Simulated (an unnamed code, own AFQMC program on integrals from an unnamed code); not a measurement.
# WN2 (quintet): AFQMC on the coupled-cluster ladder at distance W1–N3 = 2.798 Å, def2-SVP, part 2 of 2

unnamed code, Gaussian basis, and an in-house AFQMC program on its integrals; all values are calculated; def2-SVP, frozen cores. The steps go on from the part before.

### Step 8. B2PLYP (unrestricted)

in.yaml reads:

```yaml
crystal:
  periodic: [false, false, false]
  atoms:
    - {symbol: W, position_ang: [0.000000, 0.158513, -0.104134]}
    - {symbol: N, position_ang: [0.000000, -1.161371, -1.111236]}
    - {symbol: N, position_ang: [0.000000, -0.919134, 2.478012]}
basis:
  gaussian: {orbitals: def2-SVP}
magnetization: {spin_polarized: true, initial_magnetization: 4}
hamiltonian: {xc: {name: B2PLYP}}
correlation: {electrons: outside_noble_gas}
```

Run with:

```bash
$ dft run in.yaml --threads 1 --pin off --events-out ev --progress --plain --max-ram 5632MiB --backend cpu
```

What it wrote, shortened:

```text
Functional definition: B2PLYP
  name "B2PLYP"
  cite "Grimme, J. Chem. Phys. 124, 034108 (2006) doi:10.1063/1.2148954"
  cite "Becke, Phys. Rev. A 38, 3098 (1988) doi:10.1103/PhysRevA.38.3098"
  cite "Lee, Yang & Parr, Phys. Rev. B 37, 785 (1988) doi:10.1103/PhysRevB.37.785"
[...]
599 factors; integrals over basis functions are off by at most 8.5e-4 eV
[...]
mean field -4783.66613722 eV, -175.7964880573 hartree, gradient 8.0e-6 eV, S^2 6.535963; 19 other end points of the search recorded, 0 dependent functions left out
6 core orbitals not correlated: weight in the atoms' cores, before any rotation towards them, 0.988 or more for the frozen orbitals, at most 0.008 for the correlated occupied ones
reference -4783.66627320 eV, -175.7964930548 hartree; 10, 6 occupied and 44, 48 virtual orbitals, 599 factors
second order -15.90731261 eV of doubles, -0.00000000 eV of singles
Total energy: -4787.96124761 eV, -175.9543304530 hartree
```

Wall time 27 s (1 thread of AMD EPYC 7R13 (Zen 3), shared host); peak memory 1.7 GiB.

From the report: ⟨S²⟩ of the determinant 6.536 (pure quintet: 6.00). The determinant is far from a pure spin state, so its energy mixes those of several spin states (harmless only where they are near-degenerate, as at dissociation).

### Step 9. CCSDT(Q) on UHF

in.yaml: that of step 8 with these lines changed.

```diff
@@ -9,3 +9,2 @@
 magnetization: {spin_polarized: true, initial_magnetization: 4}
-hamiltonian: {xc: {name: B2PLYP}}
-correlation: {electrons: outside_noble_gas}
+correlation: {method: ccsdt_q, electrons: outside_noble_gas}
```

Run with:

```bash
$ dft run in.yaml --threads 1 --pin off --events-out ev --progress --plain --max-ram 16896MiB --backend cuda --devices 0, --max-vram 18GiB
```

What it wrote, shortened:

```text
Functional definition: HF
  name "HF"
  cite "Fock, Z. Phys. 61, 126 (1930) doi:10.1007/BF01340294"
  parent pbe
[...]
1120 factors; integrals over basis functions are off by at most 1.4e-7 eV
[...]
mean field -4762.31302751 eV, -175.0117757494 hartree, gradient 2.8e-6 eV, S^2 7.212721; 34 other end points of the search recorded, 0 dependent functions left out
determinant -4762.31302751 eV, -175.0117757494 hartree, with singles and doubles -4773.60334228 eV, -175.4266871644 hartree
determinant -4762.03771985 eV, -175.0016583795 hartree, with singles and doubles -4773.10401081 eV, -175.4083370712 hartree
determinant -4761.89219316 eV, -174.9963103722 hartree, with singles and doubles -4772.97299961 eV, -175.4035224985 hartree
determinant -4761.72116600 eV, -174.9900252401 hartree, with singles and doubles -4773.01308067 eV, -175.4049954502 hartree
[...]
determinant -4762.03771985 eV, -175.0016583795 hartree, with singles and doubles -4773.32378778 eV, -175.4164137258 hartree
determinant -4761.48109326 eV, -174.9812027294 hartree, with singles and doubles -4773.49297844 eV, -175.4226313680 hartree
determinant -4761.80148644 eV, -174.9929769617 hartree, with singles and doubles -4773.06272494 eV, -175.4068198436 hartree
6 core orbitals not correlated: weight in the atoms' cores, before any rotation towards them, 0.979 or more for the frozen orbitals, at most 0.016 for the correlated occupied ones
reference -4762.31302751 eV, -175.0117757494 hartree; 10, 6 occupied and 44, 48 virtual orbitals, 1120 factors
second order -10.29837922 eV of doubles, -0.00000000 eV of singles
cycle   1  -9.83526948 eV  change    4.6e-1 eV  update   2.1e-1
[...]
cycle  60  -12.23736275 eV  change    2.1e-7 eV  update   5.2e-7
perturbative correction -0.12997548 eV, -0.0047765108 hartree
Total energy: -4774.68036574 eV, -175.4662670465 hartree
```

Run time: 73 s. Hardware: 1 × NVIDIA H100 80GB HBM3 with 1 thread of AMD EPYC 7R13 (Zen 3), shared host; peak host memory 1.7 GiB.

From the report: ⟨S²⟩ of the determinant 7.213 (pure quintet: 6.00); correlation -12.3673 eV; T1 0.105; largest double amplitude 0.21. The determinant is far from a pure spin state, so its energy mixes those of several spin states (harmless only where they are near-degenerate, as at dissociation).

### Step 10. Phaseless AFQMC, CISD trial on UHF

It reads the integrals that the CCSD(T) run on this determinant wrote.

Run with:

```bash
$ afqmc ham --method phaseless --trial cisd --walkers 4000 --populations 20 --least-time 60 --time-step 0.005 --steps-per-block 50 --equilibration-blocks 40 --max-blocks 4000 --target-error 0.00048 --factor-cut 1e-05 --start spin_pure --seed 4768 --release-times 0.24,0.51,0.99,1.5 --release-step 0.03 --release-every 4 --taylor-order 6
```

What it wrote:

```text
orbitals 54  electrons 10 6  factors 440 of 599
reference energy -175.01176898 Eh
CCSD correlation -0.41809004 Eh in 31 cycles, weight of the determinant in the CISD state 0.6381
energy of the start -175.342993 Eh
 block  time / (1/Eh)  mean weight  energy / Eh
     1     0.250  1.0004  -175.382793
     2     0.500  1.0005  -175.409560
     3     0.750  1.0003  -175.424830
     4     1.000  1.0000  -175.436045
     5     1.250  1.0000  -175.440667
     6     1.500  1.0001  -175.446446
     7     1.750  0.9997  -175.449999
     8     2.000  1.0001  -175.450629
     9     2.250  1.0001  -175.451987
    10     2.500  0.9999  -175.453226
    11     2.750  0.9999  -175.455220
    13     3.250  0.9998  -175.453718
    15     3.750  1.0004  -175.456478
    17     4.250  1.0002  -175.455942
    19     4.750  0.9995  -175.454268
    21     5.250  1.0003  -175.456700
    23     5.750  0.9999  -175.452630
    25     6.250  1.0001  -175.456483
    27     6.750  0.9998  -175.455475
    29     7.250  0.9999  -175.452385
    31     7.750  0.9998  -175.453599
    33     8.250  1.0000  -175.456595
    35     8.750  1.0000  -175.457685
    37     9.250  0.9998  -175.458820
    39     9.750  1.0000  -175.456982
    41    10.250  1.0002  -175.452544
    43    10.750  0.9994  -175.452508
    45    11.250  1.0003  -175.455475
    47    11.750  0.9999  -175.455421
    49    12.250  1.0000  -175.453550
    51    12.750  0.9996  -175.452705
    53    13.250  1.0005  -175.450006
    55    13.750  0.9998  -175.450686
    57    14.250  1.0003  -175.455106
    59    14.750  1.0004  -175.456764
    61    15.250  0.9999  -175.455400
    63    15.750  1.0000  -175.452989
    65    16.250  0.9996  -175.454929
    67    16.750  1.0002  -175.453794
    69    17.250  1.0002  -175.456277
    71    17.750  0.9999  -175.453249
    73    18.250  1.0003  -175.454365
    75    18.750  0.9997  -175.457709
    77    19.250  0.9998  -175.453690
    79    19.750  1.0000  -175.454064
    81    20.250  1.0004  -175.454441
    83    20.750  1.0001  -175.455899
    85    21.250  0.9998  -175.458913
    87    21.750  0.9999  -175.454996
    89    22.250  0.9995  -175.456128
    91    22.750  1.0006  -175.455457
error from the spread of 20 populations
released: time / (1/Eh)  energy / Eh  error  mean overlap
  0.24  -175.456156  0.000658  1.0004
  0.51  -175.457127  0.000759  0.9971
  0.99  -175.458172  0.000706  0.9917
  1.50  -175.459944  0.000962  0.9831
energy -175.454795 +/- 0.000658 Eh
```

Energy -4774.3682 ± 0.0179 eV. Caveats: constraint bias not in the error; other amplitudes.

### Step 11. Phaseless AFQMC, single-determinant trial on UHF

It reads the integrals that the CCSD(T) run on this determinant wrote.

Run with:

```bash
$ afqmc ham --method phaseless --trial hf --walkers 4000 --populations 20 --least-time 40 --time-step 0.005 --steps-per-block 20 --equilibration-blocks 160 --max-blocks 4000 --target-error 0.0024000000000000002 --factor-cut 1e-05 --start spin_pure --seed 9609 --taylor-order 6
```

What it wrote:

```text
orbitals 54  electrons 10 6  factors 440 of 599
reference energy -175.01176898 Eh
CCSD correlation -0.41809004 Eh in 31 cycles, weight of the determinant in the CISD state 0.6381
energy of the start -175.030816 Eh
 block  time / (1/Eh)  mean weight  energy / Eh
     1     0.100  1.0021  -175.129352
     2     0.200  1.0029  -175.202948
     3     0.300  1.0027  -175.254453
     4     0.400  1.0024  -175.295405
     5     0.500  1.0025  -175.324099
     6     0.600  1.0024  -175.351647
     7     0.700  1.0019  -175.368208
     8     0.800  1.0008  -175.377112
     9     0.900  1.0011  -175.387965
    10     1.000  1.0011  -175.393497
    13     1.300  1.0007  -175.421092
    19     1.900  1.0002  -175.433909
    25     2.500  0.9998  -175.444193
    31     3.100  0.9998  -175.446128
    37     3.700  1.0003  -175.455349
    43     4.300  1.0001  -175.442602
    49     4.900  1.0003  -175.451366
    55     5.500  1.0002  -175.459092
    61     6.100  1.0003  -175.445595
    67     6.700  0.9999  -175.459200
    73     7.300  1.0000  -175.444956
    79     7.900  0.9999  -175.440036
    85     8.500  1.0002  -175.446601
    91     9.100  0.9998  -175.455884
    97     9.700  0.9996  -175.447974
   103    10.300  1.0001  -175.463132
   109    10.900  0.9998  -175.439813
   115    11.500  1.0001  -175.444262
   121    12.100  1.0000  -175.456450
   127    12.700  1.0000  -175.460069
   133    13.300  1.0003  -175.477032
   139    13.900  1.0005  -175.456318
   145    14.500  1.0001  -175.473259
   151    15.100  0.9999  -175.448085
   157    15.700  0.9993  -175.449297
   163    16.300  1.0004  -175.453262
   169    16.900  1.0002  -175.460411
   175    17.500  1.0005  -175.453411
   181    18.100  0.9997  -175.455079
   187    18.700  1.0004  -175.451312
   193    19.300  0.9999  -175.442849
   199    19.900  1.0002  -175.448815
   205    20.500  1.0004  -175.448467
   211    21.100  0.9999  -175.453386
   217    21.700  0.9995  -175.446296
   223    22.300  1.0002  -175.448273
   229    22.900  0.9997  -175.451407
   235    23.500  0.9994  -175.456474
error from the spread of 20 populations
energy -175.451196 +/- 0.002201 Eh
```

Energy -4774.2703 ± 0.0599 eV. Caveats: constraint bias not in the error; other amplitudes.

### Step 12. All levels side by side

On the UHF determinant, counted from CCSDT(Q) (a yardstick, not exact):

```csv
level,energy (eV),from CCSDT(Q) (kcal/mol),statistical error (kcal/mol)
HF,-4762.3128,+285.20,
MP2,-4772.6112,+47.72,
CCSD,-4773.6896,+22.85,
CCSD(T),-4774.3265,+8.16,
CCSDT(Q),-4774.6804,0.00,
"Phaseless AFQMC, CISD trial, step 0.005, 4000 walkers",-4774.3682,+7.20,0.41
"Phaseless AFQMC, single-determinant trial, step 0.005, 4000 walkers",-4774.2703,+9.46,1.38
```

The functionals' totals stand on their own zeros and serve differences with other points: PBE -4794.042 eV; r2SCAN -4795.534 eV; PBE0 -4792.127 eV; B3LYP -4796.586 eV; wB97M-V -4792.146 eV; B2PLYP -4787.961 eV.

### Step 13. Outcome

What follows sums up all 2 parts.

| quantity | value |
| --- | --- |
| CCSD(T) on UHF from CCSDT(Q) | +8.16 kcal/mol |
| Phaseless AFQMC, CISD trial on UHF from CCSDT(Q) | +7.20 ± 0.41 kcal/mol |
| Phaseless AFQMC, single-determinant trial on UHF from CCSDT(Q) | +9.46 ± 1.38 kcal/mol |

**Reading.** On UHF the phaseless walk with the CISD trial lies +7.20 kcal/mol from CCSDT(Q), 17 times its error bar. Error bars are statistical and leave out the constraint, the time step and what remains of the start. W carries a core potential, and spin-orbit coupling is left out.
